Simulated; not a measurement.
**AsH₃ (singlet): one geometry, many settings at scale of all distances = 1.517**

What do other methods and options give for AsH₃ (singlet) at this geometry, and how long do they take?

Method: the settings change from run to run; program: unnamed code, Gaussian basis.

14 further runs of the same task are left out: 14 that didn't finish.

## 1. What is computed

The geometry derives from a PBE0/def2-TZVP stationary point (not a proven minimum). All distances are scaled together. No spin-orbit coupling is included. The filled d shell of As may be among the frozen orbitals whatever the setting's name suggests; the logs give the count.

4 atoms, charge 0, spin multiplicity 1.

Atoms are counted from 1 here; the program's logs count them from 0.

No contacts short enough for the rule that draws bonds.

## 2. MP2 on UHF/def2-mTZVP

The input, in.yaml:

```yaml
crystal:
  periodic: [false, false, false]
  atoms:
    - {symbol: As, position_ang: [0.000274, 0.000027, -0.049872]}
    - {symbol: H, position_ang: [1.910353, 0.021230, 1.246220]}
    - {symbol: H, position_ang: [-0.984312, 1.648708, 1.231199]}
    - {symbol: H, position_ang: [-0.946389, -1.671918, 1.229634]}
basis:
  gaussian: {orbitals: def2-mTZVP}
magnetization: {spin_polarized: true, initial_magnetization: 0}
correlation: {method: mp2, electrons: valence}
output: {forces: true}
```

Run with:

```console
> dft run in.yaml --threads 1 --pin off --events-out ev --progress --plain --max-ram 2393MiB
```

What it wrote:

```text
Functional definition: HF
  name "HF"
  cite "Fock, Z. Phys. 61, 126 (1930) doi:10.1007/BF01340294"
  parent pbe
  exchange = exact_x
  correlation = 0
484 factors; integrals over basis functions are off by at most 4.7e-4 eV
mean field evaluation 1: about -60834.9776 eV, gradient 6.0e0 eV
mean field evaluation 2: about -60834.9778 eV, gradient 6.0e0 eV
mean field evaluation 4: about -60835.3189 eV, gradient 9.0e-1 eV
mean field evaluation 8: about -60835.3282 eV, gradient 9.9e-4 eV
mean field evaluation 16: about -60835.5260 eV, gradient 1.3e0 eV
mean field evaluation 32: about -60836.7084 eV, gradient 6.6e-6 eV
mean field evaluation 64: about -60836.6362 eV, gradient 1.7e0 eV
mean field -60837.16372573 eV, -2235.7245300099 hartree, gradient 9.4e-7 eV, S^2 1.963744; 8 other end points of the search recorded, 0 dependent functions left out
9 core orbitals not correlated: weight in the atoms' cores, before any rotation towards them, 1.000 or more for the frozen orbitals, at most 0.000 for the correlated occupied ones
reference -60837.16372573 eV, -2235.7245300099 hartree; 9, 9 occupied and 27, 27 virtual orbitals, 484 factors
second order -4.97576191 eV of doubles, -0.00000000 eV of singles
the calculation of the forces begins
Total energy: -60842.13948763 eV, -2235.9073858872 hartree
Atom 0 at     0.000274     0.000027    -0.049872 Å, force    -0.012826    -0.001248     2.336313 eV/Å
Atom 1 at     1.910353     0.021230     1.246220 Å, force    -1.219344    -0.013555    -0.785495 eV/Å
Atom 2 at    -0.984312     1.648708     1.231199 Å, force     0.628188    -1.052301    -0.775909 eV/Å
Atom 3 at    -0.946389    -1.671918     1.229634 Å, force     0.603983     1.067104    -0.774910 eV/Å
Dipole moment:     0.000755     0.000073    -0.137449 e Å
```

It took 1.8 s on 1 thread of Arm Neoverse V1, shared host.

From the report: ⟨S²⟩ of the determinant 1.964 (pure singlet: 0.00). The determinant is far from a pure spin state, so its energy mixes those of several spin states (harmless only where they are near-degenerate, as at dissociation).

## 3. CCSD on RHF/cc-pVTZ-DK

in.yaml, as its differences from that of step 2:

```diff
@@ -8,5 +8,6 @@
 basis:
-  gaussian: {orbitals: def2-mTZVP}
-magnetization: {spin_polarized: true, initial_magnetization: 0}
-correlation: {method: mp2, electrons: valence}
+  gaussian: {orbitals: cc-pVTZ-DK}
+magnetization: {spin_polarized: false}
+correlation: {method: ccsd, electrons: outside_noble_gas, diis_vectors: 1}
+scf: {lower_state_search: off}
 output: {forces: true}
```

Launched as before.

What it wrote (excerpt; [...] marks lines left out):

```text
Functional definition: HF
  name "HF"
  cite "Fock, Z. Phys. 61, 126 (1930) doi:10.1007/BF01340294"
  parent pbe
[...]
505 factors; integrals over basis functions are off by at most 8.1e-4 eV
[...]
mean field -61511.34659540 eV, -2260.5002934927 hartree, gradient 1.3e-6 eV, S^2 0.000000; 0 other end points of the search recorded, 0 dependent functions left out; unrestricted orbitals would lower it
14 core orbitals not correlated: weight in the atoms' cores, before any rotation towards them, 1.000 or more for the frozen orbitals, at most 0.000 for the correlated occupied ones
reference -61511.34659540 eV, -2260.5002934927 hartree; 4, 4 occupied and 67, 67 virtual orbitals, 505 factors
second order -4.98427895 eV of doubles, -0.00000000 eV of singles
cycle   1  -5.63444090 eV  change   -6.5e-1 eV  update   1.3e-1
[...]
cycle  21  -6.37550506 eV  change   -9.0e-7 eV  update   1.9e-6
[...]
Total energy: -61517.72210046 eV, -2260.7345889821 hartree
Relativity: scalar
Atom 0 at     0.000274     0.000027    -0.049872 Å, force    -0.023174    -0.002254     4.221271 eV/Å
Atom 1 at     1.910353     0.021230     1.246220 Å, force    -2.158945    -0.023987    -1.418997 eV/Å
Atom 2 at    -0.984312     1.648708     1.231199 Å, force     1.112489    -1.863300    -1.402022 eV/Å
Atom 3 at    -0.946389    -1.671918     1.229634 Å, force     1.069630     1.889541    -1.400253 eV/Å
Dipole moment:     0.001286     0.000125    -0.234281 e Å
Checks for a lower state left out: starts, cluster_reference, orbital_swaps, neighbouring_geometries, increment
```

Run time: 3.7 s. Hardware: 1 thread of Arm Neoverse V1, shared host.

From the report: correlation -6.3755 eV; T1 0.035; largest double amplitude 0.15.

## 4. CCSD on RHF/pcseg-2

in.yaml, as its differences from that of step 3:

```diff
@@ -8,6 +8,5 @@
 basis:
-  gaussian: {orbitals: cc-pVTZ-DK}
+  gaussian: {orbitals: pcseg-2, point_charges: [{charge: 0.50, position_ang: [6.859, -0.293, -0.392]}]}
 magnetization: {spin_polarized: false}
-correlation: {method: ccsd, electrons: outside_noble_gas, diis_vectors: 1}
-scf: {lower_state_search: off}
+correlation: {method: ccsd, electrons: outside_noble_gas, diis_vectors: 12}
 output: {forces: true}
```

The command is unchanged.

What it wrote (excerpt; [...] marks lines left out):

```text
Functional definition: HF
  name "HF"
  cite "Fock, Z. Phys. 61, 126 (1930) doi:10.1007/BF01340294"
  parent pbe
[...]
513 factors; integrals over basis functions are off by at most 5.9e-4 eV
[...]
mean field -60836.06953336 eV, -2235.6843191821 hartree, gradient 4.7e-6 eV, S^2 0.000000; 0 other end points of the search recorded, 0 dependent functions left out; unrestricted orbitals would lower it
[...]
unrestricted determinant -60837.70769688 eV, -2235.7445205808 hartree, S^2 1.9127
14 core orbitals not correlated: weight in the atoms' cores, before any rotation towards them, 1.000 or more for the frozen orbitals, at most 0.000 for the correlated occupied ones
reference -60836.06953336 eV, -2235.6843191821 hartree; 4, 4 occupied and 67, 67 virtual orbitals, 513 factors
second order -4.91101706 eV of doubles, -0.00000000 eV of singles
cycle   1  -5.56191652 eV  change   -6.5e-1 eV  update   1.3e-1
[...]
cycle  13  -6.29504043 eV  change   -8.3e-7 eV  update   1.9e-6
[...]
Total energy: -60842.36457379 eV, -2235.9156576510 hartree
Atom 0 at     0.000274     0.000027    -0.049872 Å, force    -0.061288    -0.001673     4.223456 eV/Å
Atom 1 at     1.910353     0.021230     1.246220 Å, force    -2.148225    -0.024486    -1.416480 eV/Å
Atom 2 at    -0.984312     1.648708     1.231199 Å, force     1.128794    -1.878033    -1.407297 eV/Å
Atom 3 at    -0.946389    -1.671918     1.229634 Å, force     1.085330     1.903869    -1.405700 eV/Å
Dipole moment:    -0.101348     0.002835    -0.214704 e Å
```

It took 7.5 s on 1 thread of Arm Neoverse V1, shared host.

From the report: correlation -6.2950 eV; T1 0.035; largest double amplitude 0.15.

## 5. CCSD on RHF/def2-SVPD

in.yaml, as its differences from that of step 4:

```diff
@@ -8,5 +8,6 @@
 basis:
-  gaussian: {orbitals: pcseg-2, point_charges: [{charge: 0.50, position_ang: [6.859, -0.293, -0.392]}]}
+  gaussian: {orbitals: def2-SVPD, fitting: {mean_field: def2-universal-jkfit}}
 magnetization: {spin_polarized: false}
-correlation: {method: ccsd, electrons: outside_noble_gas, diis_vectors: 12}
+correlation: {method: ccsd, electrons: valence}
+accuracy: high
 output: {forces: true}
```

Same command.

What it wrote (excerpt; [...] marks lines left out):

```text
Functional definition: HF
  name "HF"
  cite "Fock, Z. Phys. 61, 126 (1930) doi:10.1007/BF01340294"
  parent pbe
[...]
320 factors; integrals over basis functions are off by at most 5.8e-1 eV
[...]
mean field -60827.97384310 eV, -2235.3868080523 hartree, gradient 2.6e-8 eV, S^2 0.000000; 0 other end points of the search recorded, 0 dependent functions left out; unrestricted orbitals would lower it
[...]
unrestricted determinant -60829.68120635 eV, -2235.4495524944 hartree, S^2 1.9320
9 core orbitals not correlated: weight in the atoms' cores, before any rotation towards them, 1.000 or more for the frozen orbitals, at most 0.000 for the correlated occupied ones
reference -60827.97384310 eV, -2235.3868080523 hartree; 9, 9 occupied and 44, 44 virtual orbitals, 320 factors
second order -7.71735777 eV of doubles, -0.00000000 eV of singles
cycle   1  -8.11188452 eV  change   -3.9e-1 eV  update   1.3e-1
[...]
cycle  23  -8.96095851 eV  change  -7.6e-10 eV  update   1.5e-9
[...]
Total energy: -60836.93480161 eV, -2235.7161172035 hartree
Atom 0 at     0.000274     0.000027    -0.049872 Å, force    -0.022136    -0.002154     4.032447 eV/Å
Atom 1 at     1.910353     0.021230     1.246220 Å, force    -2.097634    -0.023317    -1.355717 eV/Å
Atom 2 at    -0.984312     1.648708     1.231199 Å, force     1.080705    -1.810287    -1.339224 eV/Å
Atom 3 at    -0.946389    -1.671918     1.229634 Å, force     1.039065     1.835758    -1.337506 eV/Å
Dipole moment:     0.001200     0.000117    -0.218526 e Å
```

Wall time 6 s (1 thread of Arm Neoverse V1, shared host).

From the report: correlation -8.9610 eV; T1 0.023; largest double amplitude 0.15.

## 6. CCSDT(Q)/B on UHF/def2-SVP

The input, in.yaml:

```yaml
crystal:
  periodic: [false, false, false]
  atoms:
    - {symbol: As, position_ang: [0.000274, 0.000027, -0.049872]}
    - {symbol: H, position_ang: [1.910353, 0.021230, 1.246220]}
    - {symbol: H, position_ang: [-0.984312, 1.648708, 1.231199]}
    - {symbol: H, position_ang: [-0.946389, -1.671918, 1.229634]}
basis:
  gaussian: {orbitals: def2-SVP}
magnetization: {spin_polarized: true, initial_magnetization: 0}
correlation: {method: ccsdt_q_b, electrons: outside_noble_gas}
scf: {lower_state_search: off}
```

The command is unchanged.

What it wrote (excerpt; [...] marks lines left out):

```text
Functional definition: HF
  name "HF"
  cite "Fock, Z. Phys. 61, 126 (1930) doi:10.1007/BF01340294"
  parent pbe
[...]
754 factors; integrals over basis functions are off by at most 1.4e-7 eV
[...]
mean field -60827.91555534 eV, -2235.3846660168 hartree, gradient 4.0e-6 eV, S^2 0.000000; 0 other end points of the search recorded, 0 dependent functions left out
14 core orbitals not correlated: weight in the atoms' cores, before any rotation towards them, 1.000 or more for the frozen orbitals, at most 0.000 for the correlated occupied ones
reference -60827.91555534 eV, -2235.3846660168 hartree; 4, 4 occupied and 29, 29 virtual orbitals, 754 factors
second order -4.14198588 eV of doubles, -0.00000000 eV of singles
cycle   1  -4.87128931 eV  change   -7.3e-1 eV  update   1.4e-1
[...]
cycle  17  -6.03853974 eV  change   -9.6e-7 eV  update   2.9e-7
perturbative correction -0.00419035 eV, -0.0001539925 hartree
Total energy: -60833.95828543 eV, -2235.6067322515 hartree
Checks for a lower state left out: stability, starts, cluster_reference, orbital_swaps, neighbouring_geometries, increment
```

Run time: 11 s. Hardware: 1 thread of Arm Neoverse V1, shared host.

From the report: ⟨S²⟩ of the determinant 0.000 (pure singlet: 0.00); correlation -6.0427 eV; T1 0.033; largest double amplitude 0.19.

## 7. BCCD(T)/6-31G*

in.yaml, as its differences from that of step 6:

```diff
@@ -8,5 +8,6 @@
 basis:
-  gaussian: {orbitals: def2-SVP}
+  gaussian: {orbitals: "6-31G*"}
 magnetization: {spin_polarized: true, initial_magnetization: 0}
-correlation: {method: ccsdt_q_b, electrons: outside_noble_gas}
-scf: {lower_state_search: off}
+hamiltonian: {xc: {name: B3LYP}}
+correlation: {method: bccd_t, electrons: outside_noble_gas}
+accuracy: high
```

The command is unchanged.

What it wrote (excerpt; [...] marks lines left out):

```text
Functional definition: B3LYP
  name "B3LYP"
  cite "Stephens, Devlin, Chabalowski & Frisch, J. Phys. Chem. 98, 11623 (1994) doi:10.1021/j100096a001"
  cite "Becke, Phys. Rev. A 38, 3098 (1988) doi:10.1103/PhysRevA.38.3098"
  cite "Lee, Yang & Parr, Phys. Rev. B 37, 785 (1988) doi:10.1103/PhysRevB.37.785"
  cite "Vosko, Wilk & Nusair, Can. J. Phys. 58, 1200 (1980) doi:10.1139/p80-159"
[...]
696 factors; integrals over basis functions are off by at most 3.9e-9 eV
[...]
mean field -60877.51138523 eV, -2237.2072791480 hartree, gradient 7.5e-8 eV, S^2 0.000000; 6 other end points of the search recorded, 0 dependent functions left out
14 core orbitals not correlated: weight in the atoms' cores, before any rotation towards them, 1.000 or more for the frozen orbitals, at most 0.000 for the correlated occupied ones
reference -60826.79961256 eV, -2235.3436558761 hartree; 4, 4 occupied and 23, 23 virtual orbitals, 696 factors
second order -4.22097892 eV of doubles, -0.31335125 eV of singles
cycle   1  -5.04425413 eV  change   -5.3e-1 eV  update   1.5e-1
[...]
cycle  27  -5.87879916 eV  change   2.9e-10 eV  update  3.6e-10
perturbative correction -0.31493550 eV, -0.0115736660 hartree
Total energy: -60832.99334722 eV, -2235.5712714265 hartree
```

Run time: 11 s. Hardware: 1 thread of Arm Neoverse V1, shared host.

From the report: ⟨S²⟩ of the determinant 0.000 (pure singlet: 0.00); correlation -6.1937 eV; largest double amplitude 0.18.

## 8. The runs in one table

| level | correlated | functions | energy (eV) | time |
| --- | --- | --- | --- | --- |
| MP2 on UHF/def2-mTZVP | valence | 45 | -60842.1395 | 1.8 s |
| CCSD on RHF/cc-pVTZ-DK | outside noble gas | 85 | -61517.7221 | 3.7 s |
| CCSD on RHF/pcseg-2 (beside a point charge) | outside noble gas | 85 | -60842.3646 | 7.5 s |
| CCSD on RHF/def2-SVPD | valence | 62 | -60836.9348 | 6 s |
| CCSDT(Q)/B on UHF/def2-SVP | outside noble gas | 47 | -60833.9583 | 11 s |
| BCCD(T)/6-31G* (on B3LYP orbitals) | outside noble gas | 41 | -60832.9933 | 11 s |

## 9. Outcome

| quantity | value |
| --- | --- |
| runs | 6 |
| quickest | MP2 on UHF/def2-mTZVP, 1.8 s |
| slowest | CCSDT(Q)/B on UHF/def2-SVP, 11 s |

What this shows: Total energies in different bases, with other cores or another treatment of relativity can't be set against each other. CCSDT(Q)/B on UHF/def2-SVP took 6 times as long as MP2 on UHF/def2-mTZVP; the jobs differ in more than the method.
